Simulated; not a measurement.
# ScAl: a listed cell, distorted in several ways, part 2 of 2

How do energy, forces, pressure and gap of ScAl change under moves of single atoms, random distortions, further strains and shifts, distortions that keep the symmetry? Each case is one self-consistent run.

DFT PBEsol, scalar-relativistic, plane waves, PAW.

**6. A single atom displaced**

The change: atom 2 (Al) moved by 0.23 Å.

Contents of input.yaml:

```yaml
crystal:
  lattice:
    - [3.37034897, 0.0, 0.0]
    - [0.0, 3.37034897, 0.0]
    - [0.0, 0.0, 3.37034897]
  atoms:
    - { symbol: Sc, position: [0.5, 0.5, 0.5] }
    - { symbol: Al, position: [-0.059163013, 0.0181494559, 0.0250448843] }
basis:
  ecutwfc: 420
kpoints:
  mp_grid: { grid: [12, 12, 12] }
hamiltonian:
  xc: pbesol
scf:
  occupations: { method: gaussian, width: 0.1 }
output:
  forces: true
  stress: true
  eigenvalues: true
  populations: true
```

Launch:

```sh
> dft run input.yaml --threads 1 --pin off --max-ram 1331MiB --backend cpu --events-out ev --progress --plain --runs-dir out
```

Standard output, shortened:

```text
Warning: RAYON_NUM_THREADS=1 ignored (pool sized by the plan → 1); use --threads N
[...]
Pseudopotentials: kind: paw
Pseudopotential: Sc, paw, valence charge 11, recommended cutoff 420 eV (normal), Sc.paw
Pseudopotential: Al, paw, valence charge 3, recommended cutoff 420 eV (normal), Al.paw
Functional definition: PBEsol
[...]
Crystal: 2 atoms, lattice volume = 38.285 Å³
Basis set: ecut = 420 eV, 739 PW (Γ), exchange–correlation on 48×48×48 points (8 copies of the dense FFT grid, shifted against one another)
Bands: 11, of which v1, the nominal top of the filled ones, is band 7 counted from 1 (6 counted from 0)
Symmetry: 1 space group operations
Space group: P1 (ITA 1), of the structure as read, at distance tolerance 3.4e-5 Å
k-points: 868 of 1728 (time reversal used)
[...]
SCF iter   1: F=—  HF=-2636.724420 eV  |F-HF|=—  |Δ(HF+E_count)|=         —  Δρ=2.67e-3  dr2=3.84e-3  ethr=1.77e-3  ⟨swp⟩=5.0  Hψ=50644  notcnv=0
[...]
SCF iter   6: F=-2636.722660 eV  HF=-2636.722660 eV  |F-HF|=1.48e-8  |Δ(HF+E_count)|=   2.50e-7  Δρ=7.26e-6  dr2=2.35e-8  ethr=7.14e-10  ⟨swp⟩=5.0  Hψ=42323  notcnv=0
[...]
SCF converged after 6 iterations
Free energy (F): -2636.722660 eV
[...]
E sigma→0 (E₀):  -2636.720765 eV
Entropy (-TS):   -0.003790 eV (-1.895 meV/atom)
Fermi energy:    9.498807 eV
[...]
--- Forces (eV/Å), atoms counted from 1 ---
  atom   1  Sc    -0.98349093     0.32230204     0.44192502
  atom   2  Al     0.98348079    -0.32229826    -0.44191702
[...]
--- Stress (GPa, compression-positive) ---
       -0.853895      -0.690828      -0.946204
       -0.690828      -0.228347       0.313768
       -0.946204       0.313768      -0.289901
  P = ⅓ Tr σ = -0.4574 GPa (-4.574 kbar)
--- Band table (eV; the first three rows and the last of 868) ---
  k-point 0: bands = ["-39.6800", "-18.3660", "-18.3583", "-18.3575", "1.0907", "8.8098", "8.8226", "12.1142", "12.1875", "12.2476", "13.3496"]
[...]
--- Löwdin populations: 2 sites ---
  site symbol       q [e]
     0     Sc     10.4688
     1     Al      3.4604
  spilling = 0.005057 (of n_electrons = 14.000000)
```

It took 48 s on 1 thread of an Arm CPU, shared host; peak memory 0.7 GiB.

By site:

```csv
atom,Löwdin electrons
Sc1,10.47
Al2,3.46
```

**7. A distortion that keeps the symmetry**

What differs from the listed cell: strain xx, yy, zz, yz, xz, xy = -3.0, -3.0, -3.0, +0.0, +0.0, +0.0 %.

Contents of input.yaml:

```yaml
crystal:
  lattice:
    - [3.2694070183, 0.0, 0.0]
    - [0.0, 3.2694070183, 0.0]
    - [0.0, 0.0, 3.2694070183]
  atoms:
    - { symbol: Sc, position: [0.5, 0.5, 0.5] }
    - { symbol: Al, position: [0.0, 0.0, 0.0] }
basis:
  ecutwfc: 420
kpoints:
  mp_grid: { grid: [12, 12, 12] }
hamiltonian:
  xc: pbesol
scf:
  occupations: { method: gaussian, width: 0.1 }
output:
  forces: true
  stress: true
  eigenvalues: true
  populations: true
```

Launch:

```sh
> dft run input.yaml --threads 1 --pin off --max-ram 1331MiB --backend cpu --events-out ev --progress --plain --runs-dir out
```

Standard output, shortened:

```text
Warning: RAYON_NUM_THREADS=1 ignored (pool sized by the plan → 1); use --threads N
[...]
[... 4 set-up lines as earlier in the session ...]
[...]
Crystal: 2 atoms, lattice volume = 34.947 Å³
Basis set: ecut = 420 eV, 691 PW (Γ), exchange–correlation on 48×48×48 points (8 copies of the dense FFT grid, shifted against one another)
Bands: 11, of which v1, the nominal top of the filled ones, is band 7 counted from 1 (6 counted from 0)
[... 2 set-up lines as earlier in the session ...]
k-points: 84 of 1728
[...]
SCF iter   1: F=—  HF=-2636.807164 eV  |F-HF|=—  |Δ(HF+E_count)|=         —  Δρ=2.57e-3  dr2=2.53e-3  ethr=1.77e-3  ⟨swp⟩=5.0  Hψ=4894  notcnv=0
[...]
SCF converged after 6 iterations
Free energy (F): -2636.806034 eV
[...]
E sigma→0 (E₀):  -2636.804510 eV
Entropy (-TS):   -0.003048 eV (-1.524 meV/atom)
Fermi energy:    10.580091 eV
[...]
--- Forces (eV/Å), atoms counted from 1 ---
  atom   1  Sc     0.00000000    -0.00000000    -0.00000000
  atom   2  Al    -0.00000000     0.00000000     0.00000000
[...]
--- Stress (GPa, compression-positive) ---
        6.389402       0.000000       0.000000
        0.000000       6.389402       0.000000
        0.000000       0.000000       6.389402
  P = ⅓ Tr σ = 6.3894 GPa (63.894 kbar)
--- Band table (eV; the first three rows and the last of 84) ---
  k-point 0: bands = ["-38.3611", "-17.0353", "-17.0353", "-17.0353", "1.8117", "9.7721", "9.7721", "13.5940", "13.5940", "13.5940", "14.7424"]
[...]
--- Löwdin populations: 2 sites ---
  site symbol       q [e]
     0     Sc     10.5266
     1     Al      3.4035
  spilling = 0.004989 (of n_electrons = 14.000000)
```

It took 2.8 s on 1 thread of an Arm CPU, shared host; peak memory 0.32 GiB.

By site:

```csv
atom,Löwdin electrons
Sc1,10.53
Al2,3.40
```

**8. A random distortion, cell strained**

Against the listed cell: strain xx, yy, zz, yz, xz, xy = -1.7, -2.0, -2.4, -1.0, +0.1, -0.1 %; atoms moved by 0.06 Å root mean square, at most 0.06 Å.

Contents of input.yaml:

```yaml
crystal:
  lattice:
    - [3.3125474852, -0.0044488606, 0.0018536919]
    - [-0.0044488606, 3.3036497639, -0.0337034897]
    - [0.0018536919, -0.0337034897, 3.2879776412]
  atoms:
    - { symbol: Sc, position: [0.5029640848, 0.484764189, 0.5087201653] }
    - { symbol: Al, position: [-0.0029640848, 0.015235811, -0.0087201653] }
basis:
  ecutwfc: 420
kpoints:
  mp_grid: { grid: [12, 12, 12] }
hamiltonian:
  xc: pbesol
scf:
  occupations: { method: gaussian, width: 0.1 }
output:
  forces: true
  stress: true
  eigenvalues: true
```

Launch:

```sh
> dft run input.yaml --threads 1 --pin off --max-ram 1331MiB --backend cpu --events-out ev --progress --plain --runs-dir out
```

Standard output, shortened:

```text
Warning: RAYON_NUM_THREADS=1 ignored (pool sized by the plan → 1); use --threads N
[...]
[... 4 set-up lines as earlier in the session ...]
[...]
Crystal: 2 atoms, lattice volume = 35.978 Å³
Basis set: ecut = 420 eV, 735 PW (Γ), exchange–correlation on 48×48×48 points (8 copies of the dense FFT grid, shifted against one another)
Bands: 11, of which v1, the nominal top of the filled ones, is band 7 counted from 1 (6 counted from 0)
[... 1 set-up line as earlier in the session ...]
Space group: P1 (ITA 1), of the structure as read, at distance tolerance 3.3e-5 Å
k-points: 868 of 1728 (time reversal used)
[...]
SCF iter   1: F=—  HF=-2636.794475 eV  |F-HF|=—  |Δ(HF+E_count)|=         —  Δρ=2.60e-3  dr2=2.89e-3  ethr=1.77e-3  ⟨swp⟩=5.0  Hψ=50487  notcnv=0
[...]
SCF iter   6: F=-2636.793158 eV  HF=-2636.793158 eV  |F-HF|=1.31e-9  |Δ(HF+E_count)|=   1.06e-7  Δρ=3.47e-6  dr2=3.15e-9  ethr=7.14e-10  ⟨swp⟩=4.0  Hψ=27325  notcnv=0
[...]
SCF converged after 6 iterations
Free energy (F): -2636.793158 eV
[...]
E sigma→0 (E₀):  -2636.791473 eV
Entropy (-TS):   -0.003369 eV (-1.685 meV/atom)
Fermi energy:    10.227045 eV
[...]
--- Forces (eV/Å), atoms counted from 1 ---
  atom   1  Sc    -0.11307811     0.57561197    -0.30720541
  atom   2  Al     0.11307819    -0.57560727     0.30720350
[...]
--- Stress (GPa, compression-positive) ---
        3.933748       0.157036      -0.041995
        0.157036       3.764183       1.809056
       -0.041995       1.809056       4.072009
  P = ⅓ Tr σ = 3.9233 GPa (39.233 kbar)
--- Band table (eV; the first three rows and the last of 868) ---
  k-point 0: bands = ["-38.7901", "-17.4712", "-17.4697", "-17.4602", "1.5727", "9.4541", "9.4741", "13.0981", "13.1443", "13.1549", "14.2037"]
[...]
```

Wall time 32 s (1 thread of an Arm CPU, shared host); peak memory 0.7 GiB.

**9. A distortion that keeps the symmetry**

What differs from the listed cell: strain xx, yy, zz, yz, xz, xy = +4.6, +4.6, +4.6, +0.0, +0.0, +0.0 %.

Contents of input.yaml:

```yaml
crystal:
  lattice:
    - [3.5247446563, 0.0, 0.0]
    - [0.0, 3.5247446563, 0.0]
    - [0.0, 0.0, 3.5247446563]
  atoms:
    - { symbol: Sc, position: [0.5, 0.5, 0.5] }
    - { symbol: Al, position: [0.0, 0.0, 0.0] }
basis:
  ecutwfc: 420
kpoints:
  mp_grid: { grid: [12, 12, 12] }
hamiltonian:
  xc: pbesol
scf:
  occupations: { method: gaussian, width: 0.1 }
output:
  forces: true
  stress: true
  eigenvalues: true
```

Launch:

```sh
> dft run input.yaml --threads 1 --pin off --max-ram 1331MiB --backend cpu --events-out ev --progress --plain --runs-dir out
```

Standard output, shortened:

```text
Warning: RAYON_NUM_THREADS=1 ignored (pool sized by the plan → 1); use --threads N
[...]
[... 4 set-up lines as earlier in the session ...]
[...]
Crystal: 2 atoms, lattice volume = 43.791 Å³
Basis set: ecut = 420 eV, 847 PW (Γ), exchange–correlation on 48×48×48 points (8 copies of the dense FFT grid, shifted against one another)
Bands: 11, of which v1, the nominal top of the filled ones, is band 7 counted from 1 (6 counted from 0)
[... 1 set-up line as earlier in the session ...]
Space group: Pm-3m (ITA 221), of the structure as read, at distance tolerance 3.5e-5 Å
k-points: 84 of 1728
[...]
SCF iter   1: F=—  HF=-2636.642686 eV  |F-HF|=—  |Δ(HF+E_count)|=         —  Δρ=2.70e-3  dr2=4.59e-3  ethr=1.77e-3  ⟨swp⟩=5.0  Hψ=4908  notcnv=0
[...]
SCF iter   6: F=-2636.640730 eV  HF=-2636.640730 eV  |F-HF|=2.16e-9  |Δ(HF+E_count)|=   1.77e-7  Δρ=2.93e-6  dr2=3.55e-9  ethr=7.14e-10  ⟨swp⟩=4.9  Hψ=3996  notcnv=0
[...]
SCF converged after 6 iterations
Free energy (F): -2636.640730 eV
[...]
E sigma→0 (E₀):  -2636.638086 eV
Entropy (-TS):   -0.005288 eV (-2.644 meV/atom)
Fermi energy:    8.066105 eV
[...]
--- Forces (eV/Å), atoms counted from 1 ---
  atom   1  Sc    -0.00000000    -0.00000000    -0.00000000
  atom   2  Al    -0.00000000     0.00000000    -0.00000000
[...]
--- Stress (GPa, compression-positive) ---
       -9.287326      -0.000000       0.000000
        0.000000      -9.287326       0.000000
        0.000000       0.000000      -9.287326
  P = ⅓ Tr σ = -9.2873 GPa (-92.873 kbar)
--- Band table (eV; the first three rows and the last of 84) ---
  k-point 0: bands = ["-41.5442", "-20.2144", "-20.2144", "-20.2144", "0.1608", "7.6039", "7.6039", "10.3981", "10.3981", "10.3981", "11.3021"]
[...]
```

Wall time 2.5 s (1 thread of an Arm CPU, shared host); peak memory 0.32 GiB.

**10. Summary of results**

This closing draws on all 2 parts.

```
step                                  case  energy (meV/atom)  pressure (GPa)  largest force (eV/Å)  gap on the mesh (eV)
   2       a change within the space group               +0.0            -2.6                  0.00                  0.00
   3       a change within the space group               -3.5             1.7                  0.00                  0.00
   4        a distortion of lower symmetry            +128.9*            -9.4                  0.16                  0.00
   5            a change within a subgroup               +9.5            -3.4                  0.27                  0.00
   6               a single atom displaced              +59.5            -0.5                  1.13                  0.00
   7  a distortion that keeps the symmetry              +17.6             6.4                  0.00                  0.00
   8    a random distortion, cell strained              +24.1             3.9                  0.66                  0.00
   9  a distortion that keeps the symmetry             +100.8            -9.3                  0.00                  0.00
```

Energies are counted from step 2, with the smearing taken to zero; a star marks another k mesh, which can shift energies by itself, so starred rows don't rank against the others. A gap of 0.00 means none on the mesh at this level.

In words: Among the distorted cells of the listed formula and level the largest force, 1.13 eV/Å, comes in step 6, shared by 2 atoms. The pressure is 6.4 GPa in the smallest cell and -9.4 GPa in the largest; between them shape and moved atoms count too. The distorted cells of the listed formula and level show no gap on the mesh.
